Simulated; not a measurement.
**SnTe: an energy map of one atom**

The task, for SnTe: map the energy of atom 2 (Te) over a plane.

Program: an electronic-structure code. Level of theory: DFT PBE, scalar-relativistic, plane waves, PAW. These are calculated values, not measurements.

## (1) Starting point

It takes space group Fm-3m (No. 225, cubic). The conventional cell has a = 6.313 Å, b = 6.313 Å, c = 6.313 Å, α = 90.00°, β = 90.00°, γ = 90.00°. Sn (site symmetry m-3m) has 6 Te at 3.16 Å in its first shell of neighbours. Around Te (site symmetry m-3m) lie 6 Sn at 3.16 Å.

As a file:

```
Sn Te
1.0
     0.00000    3.15650    3.15650
     3.15650    0.00000    3.15650
     3.15650    3.15650    0.00000
Sn Te
1 1
Cartesian
  0.0000 0.0000 0.0000
  3.1565 3.1565 3.1565
```

The cell is taken as given, not relaxed at this level.

## (2) Next: an energy map of one atom

Atom 2 (Te) is moved by p along (1.000, 0.000, 0.000) and q along (0.000, 1.000, 0.000) (Å), all else fixed; its images in the other cells move with it. Points alike by symmetry are run once.

## (3) p = -0.300, q = -0.300

input.yaml

```yaml
crystal:
  lattice:
    - [0.0, 3.1565, 3.1565]
    - [3.1565, 0.0, 3.1565]
    - [3.1565, 3.1565, 0.0]
  atoms:
    - { symbol: Sn, position: [0.0, 0.0, 0.0] }
    - { symbol: Te, position: [0.5, 0.5, 0.4049580231] }
basis:
  ecutwfc: 420
kpoints:
  mp_grid: { grid: [10, 10, 10] }
hamiltonian:
  xc: pbe
scf:
  occupations: { method: gaussian, width: 0.03 }
output:
  forces: true
  stress: true
  eigenvalues: true
```

Started as:

```bash
$ dft run input.yaml --threads 1 --pin off --max-ram 2560MiB --backend cpu --events-out ev --progress --plain --runs-dir out
```

The log of the run:

```text
Warning: RAYON_NUM_THREADS=1 ignored (pool sized by the plan → 1); use --threads N
Engine: dft, x86_64-unknown-linux-gnu
Pseudopotentials: kind: paw
Pseudopotential: Sn, paw, valence charge 14, recommended cutoff 420 eV (normal), Sn.paw
Pseudopotential: Te, paw, valence charge 16, recommended cutoff 420 eV (normal), Te.paw
Functional definition: PBE
  parameter kappa = 0.804
  parameter beta = 0.06672455060314922
  exchange = pbe_x(kappa = kappa, mu = beta*pi^2/3)
  correlation = pbe_c(beta = beta)
Crystal: 2 atoms, lattice volume = 62.900 Å³
Basis set: ecut = 420 eV, 1243 PW (Γ), exchange–correlation on 60×60×60 points (8 copies of the dense FFT grid, shifted against one another)
Bands: 19, of which v1, the nominal top of the filled ones, is band 15 counted from 1 (14 counted from 0)
Symmetry: 4 space group operations
Space group: Imm2 (ITA 44), of the structure as read, at distance tolerance 4.0e-5 Å
k-points: 171 of 1000 (time reversal used)
Non-local potential: Sn, projectors of the file, l = 0: 2, l = 1: 2, l = 2: 2, l = 3: 2
Non-local potential: Te, projectors of the file, l = 0: 2, l = 1: 2, l = 2: 2, l = 3: 2
PAW form: soft (Blöchl's): semilocal exchange-correlation on the pseudo side does not see the compensation charge
PAW one-centre angular grid: Sn, 590 points (default); XC on 64 Gauss nodes
PAW one-centre angular grid: Te, 590 points (default); XC on 64 Gauss nodes
Initial density: superposition of atomic densities (neutral atoms: chi_scale 0, normalization atom), corrected by the library's trained network
Initial wavefunctions: pseudopotential atomic-orbital guess
Functional: x = pbe(κ = 0.804, μ = 0.2195149727645171), c = pbe(β = 0.06672455060314922)
SCF iter   1: F=—  HF=-13004.610966 eV  |F-HF|=—  |Δ(HF+E_count)|=         —  Δρ=1.24e-3  dr2=1.64e-3  ethr=1.77e-3  ⟨swp⟩=6.4  Hψ=17550  notcnv=0
preconditioner: auto → Kerker (q_TF=auto, 2.412 Å⁻¹)  [metal: Δε(μ)=0.013 eV  Ē_g=8.791 eV  σ=0.030 eV  W_gap=0.24  n_scr=14 (ndim 8)  ℏωp=14.8 eV  f_vac=0.007  D(μ)=0.14/eV (n_scr^D=0)]
SCF iter   2: F=—  HF=-13004.609140 eV  |F-HF|=—  |Δ(HF+E_count)|=   1.83e-3  Δρ=7.47e-4  dr2=5.08e-4  ethr=5.48e-6  ⟨swp⟩=2.2  Hψ=6978  notcnv=0
SCF iter   3: F=—  HF=-13004.609159 eV  |F-HF|=—  |Δ(HF+E_count)|=   1.90e-5  Δρ=2.71e-4  dr2=6.56e-5  ethr=1.69e-6  ⟨swp⟩=2.0  Hψ=4959  notcnv=0
SCF iter   4: F=—  HF=-13004.609147 eV  |F-HF|=—  |Δ(HF+E_count)|=   1.15e-5  Δρ=1.33e-4  dr2=1.39e-5  ethr=2.19e-7  ⟨swp⟩=3.0  Hψ=4976  notcnv=0
SCF iter   5: F=—  HF=-13004.609145 eV  |F-HF|=—  |Δ(HF+E_count)|=   1.77e-6  Δρ=3.20e-5  dr2=9.56e-7  ethr=4.64e-8  ⟨swp⟩=3.0  Hψ=5824  notcnv=0
SCF iter   6: F=-13004.609146 eV  HF=-13004.609146 eV  |F-HF|=1.37e-9  |Δ(HF+E_count)|=   5.38e-7  Δρ=1.18e-5  dr2=8.58e-8  ethr=3.33e-10  ⟨swp⟩=4.5  Hψ=16178  notcnv=0
SCF 1 converged in 6 iterations: F = -13004.609146 eV  dr2 = 8.58e-8
SCF converged after 6 iterations
Free energy (F): -13004.609146 eV
Harris-Foulkes:  -13004.609146 eV  (|F-HF|=1.37e-9)
Internal energy: -13004.609080 eV  (E = F + TS)
E sigma→0 (E₀):  -13004.609113 eV
Entropy (-TS):   -0.000066 eV (-0.033 meV/atom)
Fermi energy:    9.652985 eV
--- Per-component energies (eV) ---
  E_band       = -356.319952
  E_kinetic    = 367.276700
  E_local      = -2199.151742  (includes V_loc(G=0)·N_el)
  E_nonlocal   = -342.824672
  E_hartree    = 1375.343493
  E_xc         = -508.065303
  E_vxc        = -201.439617  (∫ρ·V_xc dr)
  E_paw        = -8795.979431  (= ΣΔE_a)
  E_vpaw       = -730.862578  (= ΣTr[D̂ρ^β])
  E_aug_tail   = -0.000175  (compensation charges beyond the density's cutoff)
  E_ewald      = -2901.207951
  E_smearing   = -0.000066  (= −TS)
  E_closure    = 0.000000  (closes the sum)
  Σ components = -13004.609146   (vs F -13004.609146, Δ=0.00e0)
--- Forces (eV/Å), atoms counted from 1 ---
  atom   1  Sn    -0.64038211    -0.64038211     0.00000000
  atom   2  Te     0.64038182     0.64038182     0.00000000
  max |Σ_I F_I| component: 2.87e-7 eV/Å
--- Stress (GPa, compression-positive) ---
        5.553143       0.092773       0.000000
        0.092773       5.553143       0.000000
       -0.000000       0.000000       2.255379
  P = ⅓ Tr σ = 4.4539 GPa (44.539 kbar)
--- Band table (eV; the first three rows and the last of 171) ---
  k-point 0: bands = ["-27.5648", "-27.5629", "-27.5541", "-27.5334", "-27.5312", "-12.2082", "-12.2036", "-12.1975", "-12.1904", "-12.1837", "-3.3412", "5.0272", "7.0895", "7.5993", "7.6064", "12.1074", "12.1903", "13.1453", "14.3619"]
  k-point 1: bands = ["-27.5648", "-27.5629", "-27.5541", "-27.5334", "-27.5312", "-12.2089", "-12.2040", "-12.1970", "-12.1901", "-12.1831", "-3.2621", "4.5701", "7.0883", "7.5762", "7.9276", "11.8184", "12.0652", "12.7384", "14.5587"]
  k-point 2: bands = ["-27.5648", "-27.5628", "-27.5539", "-27.5332", "-27.5311", "-12.2108", "-12.2052", "-12.1954", "-12.1894", "-12.1815", "-3.0358", "3.6314", "7.0913", "7.5914", "8.3949", "11.2707", "11.5994", "11.9640", "14.5739"]
  k-point 170: bands = ["-27.5651", "-27.5624", "-27.5529", "-27.5338", "-27.5300", "-12.2273", "-12.1987", "-12.1882", "-12.1870", "-12.1793", "-1.8605", "3.1585", "4.0611", "5.6293", "6.3365", "11.0403", "14.7562", "15.4347", "15.8685"]
```

It took 21 s on 1 thread of Oxide Virtual Turin-like (Zen 5), shared host; peak memory 0.54 GiB.

## (4) At p = -0.300, q = 0.000

input.yaml: that of step 3 with these lines changed.

```diff
@@ -7,3 +7,3 @@
     - { symbol: Sn, position: [0.0, 0.0, 0.0] }
-    - { symbol: Te, position: [0.5, 0.5, 0.4049580231] }
+    - { symbol: Te, position: [0.5475209884, 0.4524790116, 0.4524790116] }
 basis:
```

Started as:

```bash
$ dft run input.yaml --threads 1 --pin off --max-ram 2560MiB --backend cpu --events-out ev --progress --plain --runs-dir out
```

The log of the run:

```text
Warning: RAYON_NUM_THREADS=1 ignored (pool sized by the plan → 1); use --threads N
[... 9 set-up lines as earlier in the session ...]
Crystal: 2 atoms, lattice volume = 62.900 Å³
Basis set: ecut = 420 eV, 1243 PW (Γ), exchange–correlation on 60×60×60 points (8 copies of the dense FFT grid, shifted against one another)
Bands: 19, of which v1, the nominal top of the filled ones, is band 15 counted from 1 (14 counted from 0)
Symmetry: 8 space group operations
Space group: I4mm (ITA 107), of the structure as read, at distance tolerance 4.0e-5 Å
k-points: 102 of 1000 (time reversal used)
[... 8 set-up lines as earlier in the session ...]
SCF iter   1: F=—  HF=-13004.683590 eV  |F-HF|=—  |Δ(HF+E_count)|=         —  Δρ=8.91e-4  dr2=5.24e-4  ethr=1.77e-3  ⟨swp⟩=6.4  Hψ=10434  notcnv=0
preconditioner: auto → none  [insulator: Δε(μ)=0.707 eV  Ē_g=8.725 eV  σ=0.030 eV  W_gap=1.00  n_scr=14 (ndim 8)  ℏωp=14.8 eV  f_vac=0.009  D(μ)=0.00/eV (n_scr^D=0)  ε∞_Penn≈3.9]
SCF iter   2: F=—  HF=-13004.682055 eV  |F-HF|=—  |Δ(HF+E_count)|=   1.54e-3  Δρ=5.14e-4  dr2=1.43e-4  ethr=1.75e-6  ⟨swp⟩=2.8  Hψ=4463  notcnv=0
SCF iter   3: F=—  HF=-13004.682072 eV  |F-HF|=—  |Δ(HF+E_count)|=   1.64e-5  Δρ=2.23e-4  dr2=2.26e-5  ethr=4.77e-7  ⟨swp⟩=2.0  Hψ=2951  notcnv=0
SCF iter   4: F=—  HF=-13004.682101 eV  |F-HF|=—  |Δ(HF+E_count)|=   2.89e-5  Δρ=6.84e-5  dr2=2.31e-6  ethr=7.55e-8  ⟨swp⟩=3.0  Hψ=3468  notcnv=0
SCF iter   5: F=—  HF=-13004.682102 eV  |F-HF|=—  |Δ(HF+E_count)|=   1.44e-6  Δρ=2.97e-5  dr2=5.93e-7  ethr=7.70e-9  ⟨swp⟩=2.0  Hψ=3468  notcnv=0
SCF iter   6: F=-13004.682102 eV  HF=-13004.682102 eV  |F-HF|=2.76e-9  |Δ(HF+E_count)|=   9.50e-8  Δρ=3.84e-6  dr2=7.88e-9  ethr=3.33e-10  ⟨swp⟩=4.8  Hψ=10369  notcnv=0
SCF 1 converged in 6 iterations: F = -13004.682102 eV  dr2 = 7.88e-9
SCF converged after 6 iterations
Free energy (F): -13004.682102 eV
Harris-Foulkes:  -13004.682102 eV  (|F-HF|=2.76e-9)
Internal energy: -13004.682102 eV  (E = F + TS)
E sigma→0 (E₀):  -13004.682102 eV
Fermi energy:    9.711056 eV
--- Per-component energies (eV) ---
  E_band       = -355.869640
  E_kinetic    = 366.721015
  E_local      = -2181.057440  (includes V_loc(G=0)·N_el)
  E_nonlocal   = -342.912939
  E_hartree    = 1366.601605
  E_xc         = -507.912435
  E_vxc        = -201.220105  (∫ρ·V_xc dr)
  E_paw        = -8795.813241  (= ΣΔE_a)
  E_vpaw       = -730.603230  (= ΣTr[D̂ρ^β])
  E_aug_tail   = -0.000175  (compensation charges beyond the density's cutoff)
  E_ewald      = -2910.308492
  E_smearing   = -0.000000  (= −TS)
  E_closure    = -0.000000  (closes the sum)
  Σ components = -13004.682102   (vs F -13004.682102, Δ=0.00e0)
--- Forces (eV/Å), atoms counted from 1 ---
  atom   1  Sn    -0.53283333     0.00000000    -0.00000000
  atom   2  Te     0.53284650    -0.00000000    -0.00000000
  max |Σ_I F_I| component: 1.32e-5 eV/Å
--- Stress (GPa, compression-positive) ---
        5.453186       0.000000       0.000000
        0.000000       2.222410       0.000000
        0.000000       0.000000       2.222410
  P = ⅓ Tr σ = 3.2993 GPa (32.993 kbar)
--- Band table (eV; the first three rows and the last of 102) ---
  k-point 0: bands = ["-27.5194", "-27.5077", "-27.5077", "-27.4972", "-27.4942", "-12.2384", "-12.2347", "-12.2338", "-12.2229", "-12.2229", "-3.2562", "4.9687", "7.2773", "7.5424", "7.5424", "12.4282", "12.4282", "13.1479", "14.4281"]
  k-point 1: bands = ["-27.5193", "-27.5077", "-27.5077", "-27.4972", "-27.4942", "-12.2388", "-12.2347", "-12.2340", "-12.2226", "-12.2223", "-3.1732", "4.4811", "7.3196", "7.5474", "7.8458", "12.1464", "12.1472", "12.7559", "14.4092"]
  k-point 2: bands = ["-27.5193", "-27.5076", "-27.5075", "-27.4971", "-27.4941", "-12.2399", "-12.2365", "-12.2328", "-12.2217", "-12.2208", "-2.9343", "3.5025", "7.3439", "7.5715", "8.3948", "11.4814", "11.5216", "11.9597", "14.4722"]
  k-point 101: bands = ["-27.5189", "-27.5075", "-27.5070", "-27.4973", "-27.4930", "-12.2519", "-12.2341", "-12.2243", "-12.2218", "-12.2172", "-1.6708", "2.3618", "4.5692", "5.1241", "8.1287", "11.3621", "13.0725", "14.4683", "15.6665"]
```

Run time: 11 s. Hardware: 1 thread of Oxide Virtual Turin-like (Zen 5), shared host; peak memory 0.46 GiB.

(Part 1 of 2 ends here.)
